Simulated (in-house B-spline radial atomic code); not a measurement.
# Rn³⁴⁺: binding energies from hole states

Aim: binding energies of the shells of Rn³⁴⁺, from runs with electrons taken out, set against the orbital energies of the parent.

Program: in-house B-spline radial atomic code version 1. Level of theory: Dirac-Hartree-Fock, average of configuration, Fermi nucleus, basis-set limit. These are calculated values, not measurements, unless marked.

## Step 1: The atom as given

- element: radon (Z = 86)
- charge: +34
- electrons: 52
- configuration: [Kr] 4d10 4f6
- Hamiltonian: Dirac-Coulomb
- nucleus: Fermi, rms radius 5.691 fm

The outer shells:

[Kr] 4d10 4f6
```
[Kr] core
4d [↑↓][↑↓][↑↓][↑↓][↑↓]
4f [↑ ][↑ ][↑ ][↑ ][↑ ][↑ ][  ]
```

The boxes draw the filling by Hund's rule, which heavy ions in jj coupling don't follow; these runs average over all states of the configuration.

Input settings:

```ini
Z = 86
electrons = 52.0
configuration = [Kr] 4d10 4f6
hamiltonian = dirac
method = hf
spin_polarised = False
nucleus = fermi
rms_radius = 5.6915
mass_number = 222
atomic_mass = 222.017576017
speed_of_light = 137.035999084
```

The reference is known from an earlier run: -22989.683609 hartree in all. Up to eight levels, counted from the top:

```tsv
orbital	occupation	energy (eV)	<r> (bohr)
3d5/2	6	-4160.37	0.1517
4s1/2	2	-2256.65	0.3440
4p1/2	2	-2111.73	0.3420
4p3/2	4	-1933.01	0.3700
4d3/2	4	-1697.90	0.3635
4d5/2	6	-1662.65	0.3720
4f5/2	2.57143	-1380.55	0.3489
4f7/2	3.42857	-1371.28	0.3525
```

## Step 2: The 3d5/2 hole

In configurations, a minus sign after the shell means j = l − 1/2 and a plus sign j = l + 1/2; the count of electrons follows.

The settings differ from step 1 so:

```diff
@@ -1,4 +1,4 @@
 Z = 86
-electrons = 52.0
-configuration = [Kr] 4d10 4f6
+electrons = 51.0
+configuration = 1s2 2s2 2p6 3s2 3p6 3d-4 3d+5 4s2 4p6 4d10 4f6
 hamiltonian = dirac
```

Results of the run (chosen fields of its result record, rounded):

```text
{
  "status": "converged",
  "iterations": 8,
  "energy [hartree]": {"total": -22837.3672473, "kinetic": 27174.1142786, "nuclear": -55671.7430582, "coulomb": 6011.46147527, "exact_exchange": -351.199942943},
  "breit [hartree]": {"gaunt": 32.34522, "retardation": -3.403422, "frequency_dependence": -0.7156405},
  "qed [hartree]": {"self_energy": 25.45277, "uehling": -5.753466, "wichmann_kroll": 0.2822154},
  "recoil [hartree]": 0.03394303,
  "total_with_corrections [hartree]": -22789.1256281,
  "orbitals [hartree, bohr; first row names the columns]": [
    ["name", "occ", "eps", "<r>"],
    ["1s1/2", 2.0, -3692.8457, 0.015043],
    ["2s1/2", 2.0, -720.25658, 0.062468],
    ["2p1/2", 2.0, -693.95111, 0.051077],
    ["2p3/2", 4.0, -592.50593, 0.060431],
    ["3s1/2", 2.0, -216.30244, 0.16125],
    ["3p1/2", 2.0, -204.65327, 0.15207],
    ["3p3/2", 4.0, -180.87357, 0.16858],
    ["3d3/2", 4.0, -162.50668, 0.14584],
    ["3d5/2", 5.0, -157.53997, 0.15164],
    ["4s1/2", 2.0, -85.726313, 0.34107],
    ["4p1/2", 2.0, -80.432629, 0.33861],
    ["4p3/2", 4.0, -73.690259, 0.36618],
    ["4d3/2", 4.0, -65.133693, 0.35846],
    ["4d5/2", 6.0, -63.75276, 0.36615],
    ["4f5/2", 2.5714, -53.529038, 0.34141],
    ["4f7/2", 3.4286, -53.102765, 0.34558]
  ],
  "sum_r [bohr^k]": {"-1": 647.4325, "1": 11.65904, "2": 3.965278},
  "energy_minus_base [hartree]": 152.316362,
  "energy_minus_base_with_corrections [hartree]": 152.149394
}
```

It took 0.71 s on 1 thread, shared host.

energy_minus_base is the energy less that of the reference run.

## Step 3: The 4s hole

The settings differ from step 2 so:

```diff
@@ -2,3 +2,3 @@
 electrons = 51.0
-configuration = 1s2 2s2 2p6 3s2 3p6 3d-4 3d+5 4s2 4p6 4d10 4f6
+configuration = 1s2 2s2 2p6 3s2 3p6 3d10 4s1 4p6 4d10 4f6
 hamiltonian = dirac
```

From the record:

```text
{
  "status": "converged",
  "iterations": 8,
  "energy [hartree]": {"total": -22906.8579458, "kinetic": 27215.7850236, "nuclear": -55851.3289092, "coulomb": 6083.42729041, "exact_exchange": -354.741350552},
  "breit [hartree]": {"gaunt": 32.44495, "retardation": -3.42092, "frequency_dependence": -0.7183164},
  "qed [hartree]": {"self_energy": 25.34216, "uehling": -5.727625, "wichmann_kroll": 0.2810005},
  "recoil [hartree]": 0.0337195,
  "total_with_corrections [hartree]": -22858.6229789,
  "orbitals [hartree, bohr; first row names the columns]": [
    ["name", "occ", "eps", "<r>"],
    ["1s1/2", 2.0, -3690.2273, 0.015043],
    ["2s1/2", 2.0, -717.45872, 0.062494],
    ["2p1/2", 2.0, -691.11004, 0.051086],
    ["2p3/2", 4.0, -589.83401, 0.060467],
    ["3s1/2", 2.0, -214.60485, 0.16186],
    ["3p1/2", 2.0, -202.82398, 0.1526],
    ["3p3/2", 4.0, -179.44272, 0.16915],
    ["3d3/2", 4.0, -160.52867, 0.14658],
    ["3d5/2", 6.0, -155.67375, 0.15156],
    ["4s1/2", 1.0, -85.335347, 0.34243],
    ["4p1/2", 2.0, -79.720534, 0.34051],
    ["4p3/2", 4.0, -73.082378, 0.36833],
    ["4d3/2", 4.0, -64.612814, 0.36106],
    ["4d5/2", 6.0, -63.295359, 0.36936],
    ["4f5/2", 2.5714, -53.054674, 0.34516],
    ["4f7/2", 3.4286, -52.704898, 0.34877]
  ],
  "sum_r [bohr^k]": {"-1": 649.5203, "1": 11.54074, "2": 3.912867},
  "energy_minus_base [hartree]": 82.8256634,
  "energy_minus_base_with_corrections [hartree]": 82.6520428
}
```

It took 0.72 s on 1 thread, shared host.

## Step 4: The 4p1/2 hole

The settings differ from step 3 so:

```diff
@@ -2,3 +2,3 @@
 electrons = 51.0
-configuration = 1s2 2s2 2p6 3s2 3p6 3d10 4s1 4p6 4d10 4f6
+configuration = 1s2 2s2 2p6 3s2 3p6 3d10 4s2 4p-1 4p+4 4d10 4f6
 hamiltonian = dirac
```

From the record:

```text
{
  "status": "converged",
  "iterations": 8,
  "energy [hartree]": {"total": -22912.1884328, "kinetic": 27223.1718164, "nuclear": -55862.3579983, "coulomb": 6082.13538349, "exact_exchange": -355.137634425},
  "breit [hartree]": {"gaunt": 32.38038, "retardation": -3.41341, "frequency_dependence": -0.7194868},
  "qed [hartree]": {"self_energy": 25.43484, "uehling": -5.747905, "wichmann_kroll": 0.2819108},
  "recoil [hartree]": 0.03390727,
  "total_with_corrections [hartree]": -22863.9382008,
  "orbitals [hartree, bohr; first row names the columns]": [
    ["name", "occ", "eps", "<r>"],
    ["1s1/2", 2.0, -3690.3992, 0.015042],
    ["2s1/2", 2.0, -717.57257, 0.062484],
    ["2p1/2", 2.0, -691.11715, 0.051091],
    ["2p3/2", 4.0, -589.91356, 0.060463],
    ["3s1/2", 2.0, -214.70721, 0.16168],
    ["3p1/2", 2.0, -202.75849, 0.15276],
    ["3p3/2", 4.0, -179.48466, 0.16914],
    ["3d3/2", 4.0, -160.53028, 0.14656],
    ["3d5/2", 6.0, -155.70406, 0.15155],
    ["4s1/2", 2.0, -85.045838, 0.34272],
    ["4p1/2", 1.0, -80.019211, 0.34017],
    ["4p3/2", 4.0, -73.239057, 0.36806],
    ["4d3/2", 4.0, -64.467201, 0.36127],
    ["4d5/2", 6.0, -63.351297, 0.36923],
    ["4f5/2", 2.5714, -53.011045, 0.34514],
    ["4f7/2", 3.4286, -52.729022, 0.34872]
  ],
  "sum_r [bohr^k]": {"-1": 649.6489, "1": 11.54151, "2": 3.912515},
  "energy_minus_base [hartree]": 77.4951764,
  "energy_minus_base_with_corrections [hartree]": 77.3368208
}
```

It took 0.71 s on 1 thread, shared host.

## Step 5: The 4p3/2 hole

The settings differ from step 4 so:

```diff
@@ -2,3 +2,3 @@
 electrons = 51.0
-configuration = 1s2 2s2 2p6 3s2 3p6 3d10 4s2 4p-1 4p+4 4d10 4f6
+configuration = 1s2 2s2 2p6 3s2 3p6 3d10 4s2 4p-2 4p+3 4d10 4f6
 hamiltonian = dirac
```

From the record:

```text
{
  "status": "converged",
  "iterations": 8,
  "energy [hartree]": {"total": -22918.7348743, "kinetic": 27247.1980576, "nuclear": -55899.6325849, "coulomb": 6089.24084909, "exact_exchange": -355.541196126},
  "breit [hartree]": {"gaunt": 32.44282, "retardation": -3.41366, "frequency_dependence": -0.7077131},
  "qed [hartree]": {"self_energy": 25.43302, "uehling": -5.751108, "wichmann_kroll": 0.2820913},
  "recoil [hartree]": 0.03381257,
  "total_with_corrections [hartree]": -22870.4156124,
  "orbitals [hartree, bohr; first row names the columns]": [
    ["name", "occ", "eps", "<r>"],
    ["1s1/2", 2.0, -3690.0617, 0.015043],
    ["2s1/2", 2.0, -717.36874, 0.062487],
    ["2p1/2", 2.0, -690.98797, 0.051085],
    ["2p3/2", 4.0, -589.6761, 0.060471],
    ["3s1/2", 2.0, -214.54351, 0.16172],
    ["3p1/2", 2.0, -202.70758, 0.1526],
    ["3p3/2", 4.0, -179.28005, 0.16937],
    ["3d3/2", 4.0, -160.39631, 0.1466],
    ["3d5/2", 6.0, -155.52915, 0.15158],
    ["4s1/2", 2.0, -84.975222, 0.34273],
    ["4p1/2", 2.0, -79.805566, 0.34054],
    ["4p3/2", 3.0, -73.208495, 0.36803],
    ["4d3/2", 4.0, -64.576358, 0.36124],
    ["4d5/2", 6.0, -63.166843, 0.3696],
    ["4f5/2", 2.5714, -52.985775, 0.34556],
    ["4f7/2", 3.4286, -52.607559, 0.34914]
  ],
  "sum_r [bohr^k]": {"-1": 650.0824, "1": 11.51989, "2": 3.895436},
  "energy_minus_base [hartree]": 70.9487349,
  "energy_minus_base_with_corrections [hartree]": 70.8594092
}
```

Wall time 0.71 s (1 thread, shared host).

## Step 6: The 4d3/2 hole

The settings differ from step 5 so:

```diff
@@ -2,3 +2,3 @@
 electrons = 51.0
-configuration = 1s2 2s2 2p6 3s2 3p6 3d10 4s2 4p-2 4p+3 4d10 4f6
+configuration = 1s2 2s2 2p6 3s2 3p6 3d10 4s2 4p6 4d-3 4d+6 4f6
 hamiltonian = dirac
```

From the record:

```text
{
  "status": "converged",
  "iterations": 8,
  "energy [hartree]": {"total": -22927.3835462, "kinetic": 27256.7133527, "nuclear": -55915.5549455, "coulomb": 6087.73778141, "exact_exchange": -356.279734885},
  "breit [hartree]": {"gaunt": 32.48091, "retardation": -3.423821, "frequency_dependence": -0.7171824},
  "qed [hartree]": {"self_energy": 25.44869, "uehling": -5.751163, "wichmann_kroll": 0.2821023},
  "recoil [hartree]": 0.03385856,
  "total_with_corrections [hartree]": -22879.0301521,
  "orbitals [hartree, bohr; first row names the columns]": [
    ["name", "occ", "eps", "<r>"],
    ["1s1/2", 2.0, -3689.9437, 0.015043],
    ["2s1/2", 2.0, -717.42455, 0.062489],
    ["2p1/2", 2.0, -690.96709, 0.051086],
    ["2p3/2", 4.0, -589.76533, 0.060469],
    ["3s1/2", 2.0, -214.6121, 0.16169],
    ["3p1/2", 2.0, -202.74387, 0.15258],
    ["3p3/2", 4.0, -179.3787, 0.16916],
    ["3d3/2", 4.0, -160.38987, 0.14678],
    ["3d5/2", 6.0, -155.60804, 0.15155],
    ["4s1/2", 2.0, -85.143821, 0.3427],
    ["4p1/2", 2.0, -79.673313, 0.34056],
    ["4p3/2", 4.0, -73.215649, 0.36814],
    ["4d3/2", 3.0, -64.60078, 0.36097],
    ["4d5/2", 6.0, -63.310498, 0.3694],
    ["4f5/2", 2.5714, -52.894981, 0.34534],
    ["4f7/2", 3.4286, -52.669522, 0.34905]
  ],
  "sum_r [bohr^k]": {"-1": 650.2675, "1": 11.52391, "2": 3.897048},
  "energy_minus_base [hartree]": 62.300063,
  "energy_minus_base_with_corrections [hartree]": 62.2448696
}
```

It took 0.71 s on 1 thread, shared host.

## Step 7: The 4d5/2 hole

The settings differ from step 6 so:

```diff
@@ -2,3 +2,3 @@
 electrons = 51.0
-configuration = 1s2 2s2 2p6 3s2 3p6 3d10 4s2 4p6 4d-3 4d+6 4f6
+configuration = 1s2 2s2 2p6 3s2 3p6 3d10 4s2 4p6 4d-4 4d+5 4f6
 hamiltonian = dirac
```

From the record:

```text
{
  "status": "converged",
  "iterations": 8,
  "energy [hartree]": {"total": -22928.6716521, "kinetic": 27260.6465226, "nuclear": -55922.7101509, "coulomb": 6089.76448381, "exact_exchange": -356.372507589},
  "breit [hartree]": {"gaunt": 32.50235, "retardation": -3.423917, "frequency_dependence": -0.7162119},
  "qed [hartree]": {"self_energy": 25.44533, "uehling": -5.751103, "wichmann_kroll": 0.2820995},
  "recoil [hartree]": 0.03385888,
  "total_with_corrections [hartree]": -22880.299239,
  "orbitals [hartree, bohr; first row names the columns]": [
    ["name", "occ", "eps", "<r>"],
    ["1s1/2", 2.0, -3689.8593, 0.015043],
    ["2s1/2", 2.0, -717.35822, 0.06249],
    ["2p1/2", 2.0, -690.95066, 0.05109],
    ["2p3/2", 4.0, -589.66462, 0.060469],
    ["3s1/2", 2.0, -214.56948, 0.1617],
    ["3p1/2", 2.0, -202.71817, 0.1526],
    ["3p3/2", 4.0, -179.32702, 0.16915],
    ["3d3/2", 4.0, -160.41995, 0.14658],
    ["3d5/2", 6.0, -155.51721, 0.15176],
    ["4s1/2", 2.0, -85.121656, 0.34274],
    ["4p1/2", 2.0, -79.851714, 0.34055],
    ["4p3/2", 4.0, -73.101238, 0.36829],
    ["4d3/2", 4.0, -64.605561, 0.36121],
    ["4d5/2", 5.0, -63.274972, 0.36932],
    ["4f5/2", 2.5714, -52.989647, 0.34555],
    ["4f7/2", 3.4286, -52.561415, 0.34908]
  ],
  "sum_r [bohr^k]": {"-1": 650.3507, "1": 11.51781, "2": 3.892075},
  "energy_minus_base [hartree]": 61.011957,
  "energy_minus_base_with_corrections [hartree]": 60.9757827
}
```

Run time: 0.71 s. Hardware: 1 thread, shared host.

## Step 8: The 4f hole

The settings differ from step 7 so:

```diff
@@ -2,3 +2,3 @@
 electrons = 51.0
-configuration = 1s2 2s2 2p6 3s2 3p6 3d10 4s2 4p6 4d-4 4d+5 4f6
+configuration = 1s2 2s2 2p6 3s2 3p6 3d10 4s2 4p6 4d10 4f5
 hamiltonian = dirac
```

From the record:

```text
{
  "status": "converged",
  "iterations": 8,
  "energy [hartree]": {"total": -22939.2500913, "kinetic": 27271.6601056, "nuclear": -55942.7055234, "coulomb": 6090.17638381, "exact_exchange": -358.38105724},
  "breit [hartree]": {"gaunt": 32.54053, "retardation": -3.43046, "frequency_dependence": -0.7167875},
  "qed [hartree]": {"self_energy": 25.44705, "uehling": -5.750869, "wichmann_kroll": 0.2820881},
  "recoil [hartree]": 0.03387987,
  "total_with_corrections [hartree]": -22890.8446609,
  "orbitals [hartree, bohr; first row names the columns]": [
    ["name", "occ", "eps", "<r>"],
    ["1s1/2", 2.0, -3689.6218, 0.015043],
    ["2s1/2", 2.0, -717.21823, 0.062498],
    ["2p1/2", 2.0, -690.76113, 0.051096],
    ["2p3/2", 4.0, -589.53734, 0.060481],
    ["3s1/2", 2.0, -214.66368, 0.16173],
    ["3p1/2", 2.0, -202.78811, 0.15263],
    ["3p3/2", 4.0, -179.42284, 0.1692],
    ["3d3/2", 4.0, -160.45481, 0.14662],
    ["3d5/2", 6.0, -155.60818, 0.1516],
    ["4s1/2", 2.0, -85.240576, 0.34258],
    ["4p1/2", 2.0, -79.910078, 0.3404],
    ["4p3/2", 4.0, -73.264468, 0.368],
    ["4d3/2", 4.0, -64.621349, 0.36103],
    ["4d5/2", 6.0, -63.305178, 0.36931],
    ["4f5/2", 2.1429, -53.072204, 0.34504],
    ["4f7/2", 2.8571, -52.723326, 0.34864]
  ],
  "sum_r [bohr^k]": {"-1": 650.5832, "1": 11.53421, "2": 3.905326},
  "energy_minus_base [hartree]": 50.4335179,
  "energy_minus_base_with_corrections [hartree]": 50.4303608
}
```

Wall time 0.69 s (1 thread, shared host).

## Step 9: Binding energies

| hole | ΔSCF (eV) | with Breit, QED, recoil (eV) | −ε of the parent (eV) | −ε less ΔSCF (eV) |
| --- | --- | --- | --- | --- |
| 3d5/2 | 4144.74 | 4140.20 | 4160.37 | 15.63 |
| 4s | 2253.80 | 2249.08 | 2256.65 | 2.85 |
| 4p1/2 | 2108.75 | 2104.44 | 2111.73 | 2.97 |
| 4p3/2 | 1930.61 | 1928.18 | 1933.01 | 2.40 |
| 4d3/2 | 1695.27 | 1693.77 | 1697.90 | 2.63 |
| 4d5/2 | 1660.22 | 1659.24 | 1662.65 | 2.43 |
| 4f | 1372.37 | 1372.28 | - | - |

**Reading.** Koopmans' values overshoot, as they freeze the orbitals; relaxation lowers the cost by 15.6 eV for 3d5/2 and 2.43 eV for 4d5/2. A dash stands where an open shell is averaged over j, so that no single parent level belongs to the hole. Values are for the free ion, measured from the vacuum level.
